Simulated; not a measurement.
**C₂H₁₀AsBO: one molecule under many settings**

Aim: run C₂H₁₀AsBO under a spread of inputs, and see what each costs and gives.

Program: an electronic-structure code, Gaussian basis. Level of theory: the settings change from run to run. These are calculated values, not measurements.

## Step 1: The geometry

An earlier PBE0-D4 in a triple-zeta def2 set relaxation fixed the geometry.

15 atoms, charge 0, spin multiplicity 1.

Atoms are counted from 1 here; the program's logs count them from 0.

Bond lengths: C1–B2 1.574 Å, C1–H6 1.097 Å, C1–H7 1.093 Å, C1–H8 1.094 Å, B2–C3 1.569 Å, B2–O4 1.367 Å, C3–H9 1.091 Å, C3–H10 1.094 Å, C3–H11 1.097 Å, O4–H12 0.961 Å, As5–H13 1.523 Å, As5–H14 1.519 Å, As5–H15 1.520 Å. Angles: B2–C1–H6 108.4°, B2–C1–H7 112.0°, B2–C1–H8 114.5°, H6–C1–H7 106.0°, H6–C1–H8 107.2°, H7–C1–H8 108.2°, C1–B2–C3 122.2°, C1–B2–O4 121.0°, C3–B2–O4 116.8°, B2–C3–H9 113.1°, B2–C3–H10 111.6°, B2–C3–H11 109.3°, H9–C3–H10 109.0°, H9–C3–H11 107.7°, H10–C3–H11 105.8°, B2–O4–H12 112.7°, H13–As5–H14 92.6°, H13–As5–H15 92.3° and more.

## Step 2: RPBE/def2-TZVPD

This run has atoms shaken by 0.08 Å, a grid of angular degree 11, D4 dispersion.

Contents of in.yaml:

```yaml
crystal:
  periodic: [false, false, false]
  atoms:
    - {symbol: C, position_ang: [-1.173048, -0.472475, 1.561875]}
    - {symbol: B, position_ang: [-0.196645, -0.884232, 0.411834]}
    - {symbol: C, position_ang: [1.536782, -0.772159, 0.678257]}
    - {symbol: O, position_ang: [-0.677115, -1.414911, -0.681118]}
    - {symbol: As, position_ang: [0.009467, 1.896104, -1.762176]}
    - {symbol: H, position_ang: [-1.149059, 0.834985, 1.637998]}
    - {symbol: H, position_ang: [-0.722888, -0.752268, 2.645725]}
    - {symbol: H, position_ang: [-2.170224, -0.646783, 1.483135]}
    - {symbol: H, position_ang: [2.011253, -1.045177, -0.164134]}
    - {symbol: H, position_ang: [1.592521, 0.189390, 1.016382]}
    - {symbol: H, position_ang: [1.652844, -1.513394, 1.386653]}
    - {symbol: H, position_ang: [-1.661930, -1.397060, -0.655285]}
    - {symbol: H, position_ang: [0.357926, 3.224780, -2.353313]}
    - {symbol: H, position_ang: [1.181945, 1.116701, -2.203663]}
    - {symbol: H, position_ang: [-1.019553, 1.523428, -2.880664]}
basis:
  gaussian: {orbitals: def2-TZVPD, final_grid: {core_spheres: 5, valence_spheres: 4, degree: 11}}
hamiltonian: {xc: {name: RPBE}, dispersion: d4}
output: {forces: true}
```

Started as:

```
> dft run in.yaml --threads 4 --pin off --events-out ev --progress --plain --max-ram 11315MiB
```

Log, shortened:

```text
Functional definition: RPBE
  name "RPBE"
  cite "Hammer, Hansen & Nørskov, Phys. Rev. B 59, 7413 (1999) doi:10.1103/PhysRevB.59.7413"
  cite "Perdew, Burke & Ernzerhof, Phys. Rev. Lett. 77, 3865 (1996) doi:10.1103/PhysRevLett.77.3865"
[...]
1614 factors; their error is unknown
[...]
mean field -65800.55894543 eV, -2418.1259400238 hartree, gradient 4.2e-5 eV, S^2 0.000000; 0 other end points of the search recorded, 0 dependent functions left out
[...]
reference -65800.55902180 eV, -2418.1259428305 hartree; 34, 34 occupied and 261, 261 virtual orbitals, 1614 factors
Total energy: -65801.49167898 eV, -2418.1602173496 hartree
Atom 0 at    -1.173048    -0.472475     1.561875 Å, force     4.368124     4.297318     3.045097 eV/Å
Atom 1 at    -0.196645    -0.884232     0.411834 Å, force     2.828884     0.889963     2.777830 eV/Å
Atom 2 at     1.536782    -0.772159     0.678257 Å, force    -5.616882    -0.920856    -0.259744 eV/Å
Atom 3 at    -0.677115    -1.414911    -0.681118 Å, force    -1.331988    -0.839237    -2.756500 eV/Å
Atom 4 at     0.009467     1.896104    -1.762176 Å, force    -1.673258    -0.111620     0.946906 eV/Å
Atom 5 at    -1.149059     0.834985     1.637998 Å, force     0.106093    -3.166517    -0.224916 eV/Å
Atom 6 at    -0.722888    -0.752268     2.645725 Å, force    -1.181958     0.400385    -2.089501 eV/Å
Atom 7 at    -2.170224    -0.646783     1.483135 Å, force    -3.267428    -1.149913    -0.190679 eV/Å
Atom 8 at     2.011253    -1.045177    -0.164134 Å, force     2.046718    -0.480103    -3.247742 eV/Å
Atom 9 at     1.592521     0.189390     1.016382 Å, force     1.071053     2.803838     1.023053 eV/Å
Atom 10 at     1.652844    -1.513394     1.386653 Å, force     0.568819    -1.489417     2.164164 eV/Å
Atom 11 at    -1.661930    -1.397060    -0.655285 Å, force     0.398361    -0.337048    -0.231341 eV/Å
Atom 12 at     0.357926     3.224780    -2.353313 Å, force     0.310792     0.526449    -0.486439 eV/Å
Atom 13 at     1.181945     1.116701    -2.203663 Å, force     0.723393    -0.444346    -0.720382 eV/Å
Atom 14 at    -1.019553     1.523428    -2.880664 Å, force     0.649275     0.021104     0.250194 eV/Å
Dipole moment:    -0.298158     0.034643    -0.020109 e Å
```

It took 2.7 s on 4 threads of Arm Neoverse V1, shared host.

Largest force 6.843 eV/Å, dipole 1.44 D.

## Step 3: MP2/def2-mTZVP

This run has charge +1, multiplicity 2, the search for lower states set to light.

Contents of in.yaml:

```yaml
crystal:
  periodic: [false, false, false]
  atoms:
    - {symbol: C, position_ang: [-1.118776, -0.381780, 1.628655]}
    - {symbol: B, position_ang: [-0.136870, -0.846558, 0.489665]}
    - {symbol: C, position_ang: [1.421798, -0.809170, 0.663282]}
    - {symbol: O, position_ang: [-0.612753, -1.300152, -0.708331]}
    - {symbol: As, position_ang: [0.024790, 1.945253, -1.701721]}
    - {symbol: H, position_ang: [-1.109260, 0.714207, 1.668078]}
    - {symbol: H, position_ang: [-0.792076, -0.721699, 2.615221]}
    - {symbol: H, position_ang: [-2.158361, -0.692232, 1.486217]}
    - {symbol: H, position_ang: [1.960731, -0.974212, -0.271309]}
    - {symbol: H, position_ang: [1.755034, 0.134828, 1.104471]}
    - {symbol: H, position_ang: [1.727255, -1.592281, 1.367844]}
    - {symbol: H, position_ang: [-1.572679, -1.321160, -0.742297]}
    - {symbol: H, position_ang: [0.340990, 3.192287, -2.516449]}
    - {symbol: H, position_ang: [1.189549, 1.175408, -2.299127]}
    - {symbol: H, position_ang: [-0.941270, 1.426363, -2.754597]}
basis:
  gaussian: {orbitals: def2-mTZVP}
total_charge: 1
magnetization: {spin_polarized: true, initial_magnetization: 1}
hamiltonian: {xc: {name: HF}}
correlation: {method: mp2}
scf: {lower_state_search: light}
```

The command is unchanged.

Log, shortened:

```text
Functional definition: HF
  name "HF"
  cite "Fock, Z. Phys. 61, 126 (1930) doi:10.1007/BF01340294"
  parent pbe
[...]
1474 factors; integrals over basis functions are off by at most 1.4e-3 eV
[...]
mean field -65717.25180981 eV, -2415.0644592572 hartree, gradient 3.0e-6 eV, S^2 0.753476; 3 other end points of the search recorded, 0 dependent functions left out
13 core orbitals not correlated: weight in the atoms' cores, before any rotation towards them, 1.000 or more for the frozen orbitals, at most 0.000 for the correlated occupied ones
reference -65717.25180981 eV, -2415.0644592572 hartree; 21, 20 occupied and 113, 114 virtual orbitals, 1474 factors
second order -20.54327548 eV of doubles, -0.00000000 eV of singles
Total energy: -65737.79508529 eV, -2415.8194107064 hartree
```

Wall time 5.5 s (4 threads of Arm Neoverse V1, shared host).

⟨S²⟩ 0.753.

## Step 4: B2GP-PLYP/def2-SVP

Set apart from the defaults: a point charge of -1.00 e beside it.

Changes to in.yaml since step 3:

```diff
@@ -19,7 +19,4 @@
 basis:
-  gaussian: {orbitals: def2-mTZVP}
-total_charge: 1
-magnetization: {spin_polarized: true, initial_magnetization: 1}
-hamiltonian: {xc: {name: HF}}
-correlation: {method: mp2}
-scf: {lower_state_search: light}
+  gaussian: {orbitals: def2-SVP, point_charges: [{charge: -1.00, position_ang: [4.691, 0.798, 0.916]}]}
+hamiltonian: {xc: {name: B2GP-PLYP}}
+output: {forces: true}
```

Same command.

Log:

```text
Functional definition: B2GP-PLYP
  name "B2GP-PLYP"
  cite "Karton, Tarnopolsky, Lamère, Schatz & Martin, J. Phys. Chem. A 112, 12868 (2008) doi:10.1021/jp801805p"
  cite "Becke, Phys. Rev. A 38, 3098 (1988) doi:10.1103/PhysRevA.38.3098"
  cite "Lee, Yang & Parr, Phys. Rev. B 37, 785 (1988) doi:10.1103/PhysRevB.37.785"
  parameter a = 0.65
  parameter c = 0.36
  exchange = (1 - a)*b88_x + a*exact_x
  correlation = (1 - c)*lyp_c + c*(mp2_os + mp2_ss)
1399 factors; integrals over basis functions are off by at most 1.5e-3 eV
mean field evaluation 1: about -65756.6575 eV, gradient 4.9e1 eV
mean field evaluation 2: about -65756.7142 eV, gradient 4.9e1 eV
mean field evaluation 4: about -65762.0077 eV, gradient 4.6e0 eV
mean field evaluation 8: about -65762.0564 eV, gradient 1.5e-1 eV
mean field evaluation 16: about -65762.0565 eV, gradient 5.7e-5 eV
mean field -65762.05649398 eV, -2416.7110010308 hartree, gradient 4.3e-6 eV, S^2 0.000000; 0 other end points of the search recorded, 0 dependent functions left out
13 core orbitals not correlated: weight in the atoms' cores, before any rotation towards them, 1.000 or more for the frozen orbitals, at most 0.000 for the correlated occupied ones
reference -65762.05662751 eV, -2416.7110059379 hartree; 21, 21 occupied and 104, 104 virtual orbitals, 1399 factors
second order -25.55325579 eV of doubles, -0.00000000 eV of singles
the calculation of the forces begins
Total energy: -65771.25579959 eV, -2417.0490692765 hartree
Atom 0 at    -1.118776    -0.381780     1.628655 Å, force    -0.191319     0.052910     0.087302 eV/Å
Atom 1 at    -0.136870    -0.846558     0.489665 Å, force     0.659640    -0.061483     0.022906 eV/Å
Atom 2 at     1.421798    -0.809170     0.663282 Å, force    -0.547450     0.028208    -0.032071 eV/Å
Atom 3 at    -0.612753    -1.300152    -0.708331 Å, force    -0.228119    -0.091341    -0.278002 eV/Å
Atom 4 at     0.024790     1.945253    -1.701721 Å, force     0.206030    -0.087304    -0.190225 eV/Å
Atom 5 at    -1.109260     0.714207     1.668078 Å, force     0.039662     0.155664    -0.019072 eV/Å
Atom 6 at    -0.792076    -0.721699     2.615221 Å, force     0.094741    -0.079230     0.139075 eV/Å
Atom 7 at    -2.158361    -0.692232     1.486217 Å, force    -0.257397    -0.073867    -0.027661 eV/Å
Atom 8 at     1.960731    -0.974212    -0.271309 Å, force     0.158831     0.044145    -0.053739 eV/Å
Atom 9 at     1.755034     0.134828     1.104471 Å, force     0.306950     0.076525    -0.000415 eV/Å
Atom 10 at     1.727255    -1.592281     1.367844 Å, force     0.096596    -0.096076     0.134268 eV/Å
Atom 11 at    -1.572679    -1.321160    -0.742297 Å, force    -0.051229     0.039738     0.034390 eV/Å
Atom 12 at     0.340990     3.192287    -2.516449 Å, force    -0.049461    -0.031343     0.038165 eV/Å
Atom 13 at     1.189549     1.175408    -2.299127 Å, force    -0.126729     0.079475     0.158840 eV/Å
Atom 14 at    -0.941270     1.426363    -2.754597 Å, force    -0.027766     0.034495    -0.013133 eV/Å
Dipole moment:     0.083329     0.071670     0.114886 e Å
```

Run time: 7.5 s. Hardware: 4 threads of Arm Neoverse V1, shared host.

Largest force 0.663 eV/Å, dipole 0.76 D.

## Step 5: r2SCAN/pcseg-2

Set apart from the defaults: unrestricted orbitals, atoms shaken by 0.08 Å, density fitting with cc-pVTZ-jkfit, a grid of angular degree 23, rVV10 dispersion.

Contents of in.yaml:

```yaml
crystal:
  periodic: [false, false, false]
  atoms:
    - {symbol: C, position_ang: [-1.061244, -0.414681, 1.692663]}
    - {symbol: B, position_ang: [-0.214219, -0.892284, 0.540260]}
    - {symbol: C, position_ang: [1.391668, -0.876421, 0.571832]}
    - {symbol: O, position_ang: [-0.705780, -1.321552, -0.746546]}
    - {symbol: As, position_ang: [0.014199, 1.905983, -1.662262]}
    - {symbol: H, position_ang: [-1.123778, 0.546185, 1.678377]}
    - {symbol: H, position_ang: [-0.806730, -0.724227, 2.824542]}
    - {symbol: H, position_ang: [-2.106380, -0.598201, 1.471342]}
    - {symbol: H, position_ang: [1.956047, -0.986234, -0.466399]}
    - {symbol: H, position_ang: [1.913393, 0.092153, 1.036109]}
    - {symbol: H, position_ang: [1.628059, -1.519335, 1.285698]}
    - {symbol: H, position_ang: [-1.572086, -1.367100, -0.775457]}
    - {symbol: H, position_ang: [0.259742, 3.271205, -2.512372]}
    - {symbol: H, position_ang: [1.154235, 1.130055, -2.108763]}
    - {symbol: H, position_ang: [-0.909102, 1.404730, -2.863592]}
basis:
  gaussian: {orbitals: pcseg-2, fitting: {mean_field: cc-pVTZ-jkfit}, final_grid: {core_spheres: 8, valence_spheres: 7, degree: 23}}
magnetization: {spin_polarized: true, initial_magnetization: 0}
hamiltonian: {xc: {name: r2SCAN}, dispersion: rvv10}
output: {forces: true}
```

Launched as before.

Log, shortened:

```text
Functional definition: r2SCAN+rVV10
  name "r2SCAN+rVV10"
  cite "Furness, Kaplan, Ning, Perdew & Sun, J. Phys. Chem. Lett. 11, 8208 (2020) doi:10.1021/acs.jpclett.0c02405"
  cite "Furness, Kaplan, Ning, Perdew & Sun, J. Phys. Chem. Lett. 11, 9248 (2020) doi:10.1021/acs.jpclett.0c03077"
  cite "Vydrov & Van Voorhis, J. Chem. Phys. 133, 244103 (2010) doi:10.1063/1.3521275"
  cite "Sabatini, Gorni & de Gironcoli, Phys. Rev. B 87, 041108(R) (2013) doi:10.1103/PhysRevB.87.041108"
  cite "Ning et al., Phys. Rev. B 106, 075422 (2022) doi:10.1103/PhysRevB.106.075422"
  parent "r2scan"
[...]
823 factors; integrals over basis functions are off by at most 8.2e-1 eV
[...]
mean field -65798.40650714 eV, -2418.0468393754 hartree, gradient 1.0e-5 eV, S^2 0.000000; 0 other end points of the search recorded, 0 dependent functions left out
[...]
Atom 5 at    -1.123778     0.546185     1.678377 Å, force     0.456545     6.524188     0.083801 eV/Å
Atom 6 at    -0.806730    -0.724227     2.824542 Å, force    -0.468852     0.501259    -2.713396 eV/Å
Atom 7 at    -2.106380    -0.598201     1.471342 Å, force    -0.573809    -0.822004     0.400394 eV/Å
Atom 8 at     1.956047    -0.986234    -0.466399 Å, force    -1.303499    -0.351240     2.266250 eV/Å
Atom 9 at     1.913393     0.092153     1.036109 Å, force    -1.522934    -1.520713    -0.937002 eV/Å
Atom 10 at     1.628059    -1.519335     1.285698 Å, force     1.649586    -3.619902     2.822789 eV/Å
Atom 11 at    -1.572086    -1.367100    -0.775457 Å, force    -6.772979    -0.378341    -0.287074 eV/Å
Atom 12 at     0.259742     3.271205    -2.512372 Å, force     0.158274    -1.315793     0.757390 eV/Å
Atom 13 at     1.154235     1.130055    -2.108763 Å, force     1.190224    -0.489873    -0.679175 eV/Å
Atom 14 at    -0.909102     1.404730    -2.863592 Å, force     0.666263     0.202169     0.946922 eV/Å
Dipole moment:    -0.235211     0.017694     0.208844 e Å
```

It took 8.5 s on 4 threads of Arm Neoverse V1, shared host.

Largest force 7.465 eV/Å, dipole 1.51 D, ⟨S²⟩ 0.000.

(Part 1 of 2 ends here.)
